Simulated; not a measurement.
# MoS2: stress in a strained cell

MoS2 is deformed so: equal xx and yy strain of +2 %. What stress and forces result, by LAPW, PAW and all-electron datasets made for the crystal?

Method: DFT PBEsol, scalar-relativistic.

**1. The structure to begin with**

The structure is trigonal, space group R3m (No. 160). The conventional cell has a = 3.163 Å, b = 3.163 Å, c = 18.370 Å, α = 90.00°, β = 90.00°, γ = 120.00°. Mo (site symmetry 3m) has 6 S at 2.36 Å as nearest neighbours. S (site symmetry 3m) is surrounded by 3 Mo at 2.36 Å.

As a file:

```
CELL_PARAMETERS angstrom
1.58150 0.91308 6.12333
-1.58150 0.91308 6.12333
0.00000 -1.82616 6.12333
ATOMIC_POSITIONS crystal
Mo 0.00000 0.00000 0.00000
S 0.74840 0.74840 0.74840
S 0.58490 0.58490 0.58490
```

Atoms are numbered in the order of the input: Mo1, S2, S3.

**2. The deformed structure**

Space group R3m before, R3m after.

**3. All-electron LAPW**

The input, input.yaml:

```yaml
crystal:
  lattice:
    - [1.6131303639, 0.9313412498, 6.12333]
    - [-1.6131303639, 0.9313412498, 6.12333]
    - [0.0, -1.8626824997, 6.12333]
  atoms:
    - { symbol: Mo, position: [0.0, 0.0, 0.0] }
    - { symbol: S, position: [0.7484, 0.7484, 0.7484] }
    - { symbol: S, position: [0.5849, 0.5849, 0.5849] }
kpoints:
  mp_grid: { grid: [13, 13, 13] }
  band_path:
    path:
      - [0.0, 0.0, 0.0]
      - [0.5, 0.5, 0.5]
      - [0.8179109644, 0.1820890356, 0.5]
      - [0.5, -0.1820890356, 0.1820890356]
      - [0.5, 0.0, 0.0]
      - [0.0, 0.0, 0.0]
      - [0.3410445178, -0.3410445178, 0.0]
      - [0.6589554822, 0.0, 0.3410445178]
      - [0.5, 0.0, 0.5]
    npoints: 5
scf:
  occupations: { method: fermi_dirac, width: 0.05 }
hamiltonian:
  xc: pbesol
  pseudopotentials: { kind: all_electron, lapw: { basis_error: 0.0005 } }
output:
  forces: true
  stress: true
  eigenvalues: true
```

Started as:

```sh
dft run input.yaml --threads 1 --pin off --max-ram 6144MiB --backend cpu --events-out ev --progress --plain --runs-dir out
```

Standard output (excerpt; [...] marks lines left out):

```text
LAPW: plane waves up to 8.677 Å⁻¹, error target 5.0e-4 eV per atom; small_component_spin mean_spin; S in spheres of 1.068 Å, 14 of its electrons in bands, Dirac shells []; Mo in spheres of 1.325 Å, 30 of its electrons in bands, Dirac shells []
[...]
Pseudopotentials: kind: all_electron
Pseudopotential: Mo, LAPW, valence charge 30, Koelling and Harmon's equation, gaussian nucleus
Pseudopotential: S, LAPW, valence charge 14, Koelling and Harmon's equation, gaussian nucleus
Functional definition: PBEsol
[...]
Crystal: 3 atoms, lattice volume = 55.197 Å³
Basis set: ecut = 286.8550847627675 eV, 611 PW (Γ), FFT grids on a1−a3, a2−a3, a3, exchange–correlation at level 2
Bands: 35, of which v1, the nominal top of the filled ones, is band 29 counted from 1 (28 counted from 0)
Symmetry: 6 space group operations
Space group: R3m (ITA 160), of the structure as read, at distance tolerance 3.8e-5 Å
k-points: 231 of 2197 (time reversal used)
[...]
SCF iter   1: F=—  HF=-131814.628198 eV  |F-HF|=—  |Δ(HF+E_count)|=         —  Δρ=6.45e-2  dr2=3.21e0  ethr=5.53e-3  ⟨swp⟩=2.0  Hψ=53746  notcnv=0
[...]
the basis was enlarged: its passes take 10.1 MiB over the memory plan, 1 of 1 planned eigensolver slots
[...]
SCF iter  11: F=-131813.183500 eV  HF=-131813.183500 eV  |F-HF|=4.07e-8  |Δ(HF+E_count)|=   1.62e-7  Δρ=7.18e-6  dr2=3.16e-8  ethr=8.25e-10  ⟨swp⟩=3.0  Hψ=23807  notcnv=0
[...]
NSCF: frozen V_eff on 41 k-points
SCF converged after 11 iterations
Free energy (F): -131813.183500 eV
[...]
E sigma→0 (E₀):  -131813.183467 eV
Entropy (-TS):   -0.000065 eV (-0.022 meV/atom)
Fermi energy:    12.062965 eV
[...]
--- Forces (eV/Å), atoms counted from 1 ---
  atom   1  Mo     0.00000000     0.00000000    -0.00350505
  atom   2  S     -0.00000000    -0.00000000     0.56762245
  atom   3  S      0.00000000     0.00000000    -0.56411000
[...]
--- Stress (GPa, compression-positive) ---
       -5.000961      -0.000000       0.000000
       -0.000000      -5.000961      -0.000000
        0.000000      -0.000000       4.914914
  P = ⅓ Tr σ = -1.6957 GPa (-16.957 kbar)
--- Band table (eV; the first three rows and the last of 231) ---
[...]
```

It took 3.7 min on 1 thread of Arm Neoverse V2, shared host; peak memory 0.98 GiB.

In short: pressure -1.70 GPa; gap 0.39 eV, indirect from T to S0–S2; largest force 0.568 eV/Å.

**4. PAW on the default files**

The input, input.yaml:

```yaml
crystal:
  lattice:
    - [1.6131303639, 0.9313412498, 6.12333]
    - [-1.6131303639, 0.9313412498, 6.12333]
    - [0.0, -1.8626824997, 6.12333]
  atoms:
    - { symbol: Mo, position: [0.0, 0.0, 0.0] }
    - { symbol: S, position: [0.7484, 0.7484, 0.7484] }
    - { symbol: S, position: [0.5849, 0.5849, 0.5849] }
kpoints:
  mp_grid: { grid: [13, 13, 13] }
scf:
  occupations: { method: fermi_dirac, width: 0.05 }
hamiltonian:
  xc: pbesol
  pseudopotentials: { kind: paw }
output:
  forces: true
  stress: true
  eigenvalues: true
  efg: { contact_densities: true }
```

Started as:

```sh
dft run input.yaml --threads 1 --pin off --max-ram 6144MiB --backend cpu --events-out ev --progress --plain --runs-dir out
```

Standard output (excerpt; [...] marks lines left out):

```text
[...]
Mo: output.efg is read without spin–orbit coupling, which moves field gradients at and beside such atoms by some per cent and up to a factor of two; PAW files take it under magnetization.noncollinear and magnetization.spin_orbit
[...]
Pseudopotentials: kind: paw
Pseudopotential: Mo, paw, valence charge 14, recommended cutoff 420 eV (normal)
Pseudopotential: S, paw, valence charge 6, recommended cutoff 420 eV (normal)
[... 1 set-up line as earlier in the session ...]
[...]
Crystal: 3 atoms, lattice volume = 55.197 Å³
Basis set: ecut = 420 eV, 1071 PW (Γ), FFT grids on a1−a3, a2−a3, a3, exchange–correlation on 48×48×90 points (8 copies of the dense FFT grid, shifted against one another)
Bands: 17, of which v1, the nominal top of the filled ones, is band 13 counted from 1 (12 counted from 0)
[... 1 set-up line as earlier in the session ...]
[...]
--- Stress (GPa, compression-positive) ---
       -5.016925       0.000000      -0.000000
        0.000000      -5.016925      -0.000000
        0.000000      -0.000000       4.905710
  P = ⅓ Tr σ = -1.7094 GPa (-17.094 kbar)
--- PAW observables at the nuclei: V_zz in 10²¹ V/m², potentials from the cell's mean, atoms counted from 1 ---
  atom   1  Mo V_zz =    -9.220983   η = 0.0000   by run symmetry: allowed
            electrostatic potential = -6350.538095 V   contact ρ = 594305.394472 e/Å³
  atom   2  S  V_zz =    -6.385910   η = 0.0000   by run symmetry: allowed
            electrostatic potential = -1635.993480 V   contact ρ = 19703.932230 e/Å³
  atom   3  S  V_zz =    -6.251365   η = 0.0000   by run symmetry: allowed
            electrostatic potential = -1635.988787 V   contact ρ = 19703.964431 e/Å³
--- Band table (eV; the first three rows and the last of 231) ---
  k-point 0: bands = ["-51.1148", "-25.2720", "-25.1177", "-25.1177", "-4.5817", "-2.7692", "3.5205", "6.7038", "6.7038", "7.8667", "7.8667", "9.3956", "9.5444", "12.3014", "12.3014", "12.8278", "12.8278"]
[...]
```

Run time: 18 s. Hardware: 1 thread of Arm Neoverse V2, shared host; peak memory 0.53 GiB.

This run gives: pressure -1.71 GPa; gap on the k mesh 0.48 eV (an odd mesh misses the zone boundary); largest force 0.567 eV/Å; Vzz Mo1 -9.22 (η = 0.00), S2 -6.39 (η = 0.00), S3 -6.25 (η = 0.00) (10²¹ V/m²).

**5. Datasets made for this crystal**

Edit input.yaml of step 4 so:

```diff
@@ -15,3 +15,3 @@
   xc: pbesol
-  pseudopotentials: { kind: paw }
+  pseudopotentials: { kind: all_electron, datasets: crystal }
 output:
```

Started as:

```sh
dft run input.yaml --threads 1 --pin off --max-ram 6144MiB --backend cpu --events-out ev --progress --plain --runs-dir out
```

Standard output (excerpt; [...] marks lines left out):

```text
[...]
band count auto-derived: 19 (N_el = 26.0; filled up to band 13; 17 by the electrons, moments and atoms)
Mo: output.efg is read without spin–orbit coupling, which moves field gradients at and beside such atoms by some per cent and up to a factor of two; PAW files take it under magnetization.noncollinear and magnetization.spin_orbit
[...]
[... 1 set-up line as earlier in the session ...]
Pseudopotential: Mo, paw, valence charge 14, recommended cutoff 300 eV (normal), Koelling and Harmon's equation, gaussian nucleus
Pseudopotential: S, paw, valence charge 6, recommended cutoff 300 eV (normal), Koelling and Harmon's equation, gaussian nucleus
[... 1 set-up line as earlier in the session ...]
[...]
Crystal: 3 atoms, lattice volume = 55.197 Å³
Basis set: ecut = 300 eV, 659 PW (Γ), FFT grids on a1−a3, a2−a3, a3, exchange–correlation on 40×40×80 points (8 copies of the dense FFT grid, shifted against one another)
[...]
--- Stress (GPa, compression-positive) ---
       -5.002129       0.000000       0.000000
        0.000000      -5.002129      -0.000000
        0.000000      -0.000000       4.913751
  P = ⅓ Tr σ = -1.6968 GPa (-16.968 kbar)
--- PAW observables at the nuclei: V_zz in 10²¹ V/m², potentials from the cell's mean, atoms counted from 1 ---
  atom   1  Mo V_zz =    -9.273662   η = 0.0000   by run symmetry: allowed
            electrostatic potential = -6348.783971 V   contact ρ = 594353.884151 e/Å³
  atom   2  S  V_zz =    -6.373377   η = -0.0000   by run symmetry: allowed
            electrostatic potential = -1634.537244 V   contact ρ = 19721.851670 e/Å³
  atom   3  S  V_zz =    -6.237434   η = 0.0000   by run symmetry: allowed
            electrostatic potential = -1634.532636 V   contact ρ = 19721.884232 e/Å³
--- Band table (eV; the first three rows and the last of 231) ---
  k-point 0: bands = ["-49.8300", "-23.9846", "-23.8300", "-23.8300", "-3.2974", "-1.4865", "4.7997", "7.9872", "7.9872", "9.1485", "9.1485", "10.6752", "10.8257", "13.5827", "13.5827", "14.1100", "14.1100"]
[...]
```

Run time: 65 s. Hardware: 1 thread of Arm Neoverse V2, shared host; peak memory 1.2 GiB.

Read from it: pressure -1.70 GPa; gap on the k mesh 0.49 eV (an odd mesh misses the zone boundary); largest force 0.568 eV/Å; Vzz Mo1 -9.27 (η = 0.00), S2 -6.37 (η = 0.00), S3 -6.24 (η = 0.00) (10²¹ V/m²).

**6. Side by side**

Stress (GPa, compression positive):

| method | xx | yy | zz | yz | xz | xy |
| --- | --- | --- | --- | --- | --- | --- |
| LAPW | -5.00 | -5.00 | 4.91 | 0.00 | 0.00 | 0.00 |
| PAW | -5.02 | -5.02 | 4.91 | 0.00 | 0.00 | 0.00 |
| crystal datasets | -5.00 | -5.00 | 4.91 | 0.00 | 0.00 | 0.00 |

Forces (eV/Å):

```
atom  LAPW x  LAPW y  LAPW z  PAW x  PAW y   PAW z  crystal datasets x  crystal datasets y  crystal datasets z
 Mo1   0.000   0.000  -0.004  0.000  0.000  -0.003               0.000               0.000              -0.003
  S2   0.000   0.000   0.568  0.000  0.000   0.567               0.000               0.000               0.568
  S3   0.000   0.000  -0.564  0.000  0.000  -0.564               0.000               0.000              -0.564
```

| method | pressure (GPa) | gap on the k mesh (eV) | largest force (eV/Å) | Vzz Mo1 (10²¹ V/m²) | Vzz S2 (10²¹ V/m²) | Vzz S3 (10²¹ V/m²) | SCF cycles, all passes |
| --- | --- | --- | --- | --- | --- | --- | --- |
| LAPW | -1.70 | 0.49 | 0.568 | – | – | – | 11 |
| PAW | -1.71 | 0.48 | 0.567 | -9.22 | -6.39 | -6.25 | 8 |
| crystal datasets | -1.70 | 0.49 | 0.568 | -9.27 | -6.37 | -6.24 | 11 |

**7. What came out**

| quantity | value |
| --- | --- |
| pressure | LAPW -1.70, PAW -1.71, crystal datasets -1.70 GPa |
| largest shear or deviatoric stress (LAPW) | 6.61 GPa |

In words: The largest part of the stress beyond the pressure is 6.61 GPa in size, in the zz component; the atoms are carried along and not relaxed. No run of the undeformed cell stands beside it, so the pressure holds what the given cell had before the change. PAW: stress within 0.02 GPa of LAPW, forces within 1 meV/Å. Crystal datasets: stress within 0.01 GPa of LAPW, forces within 1 meV/Å.
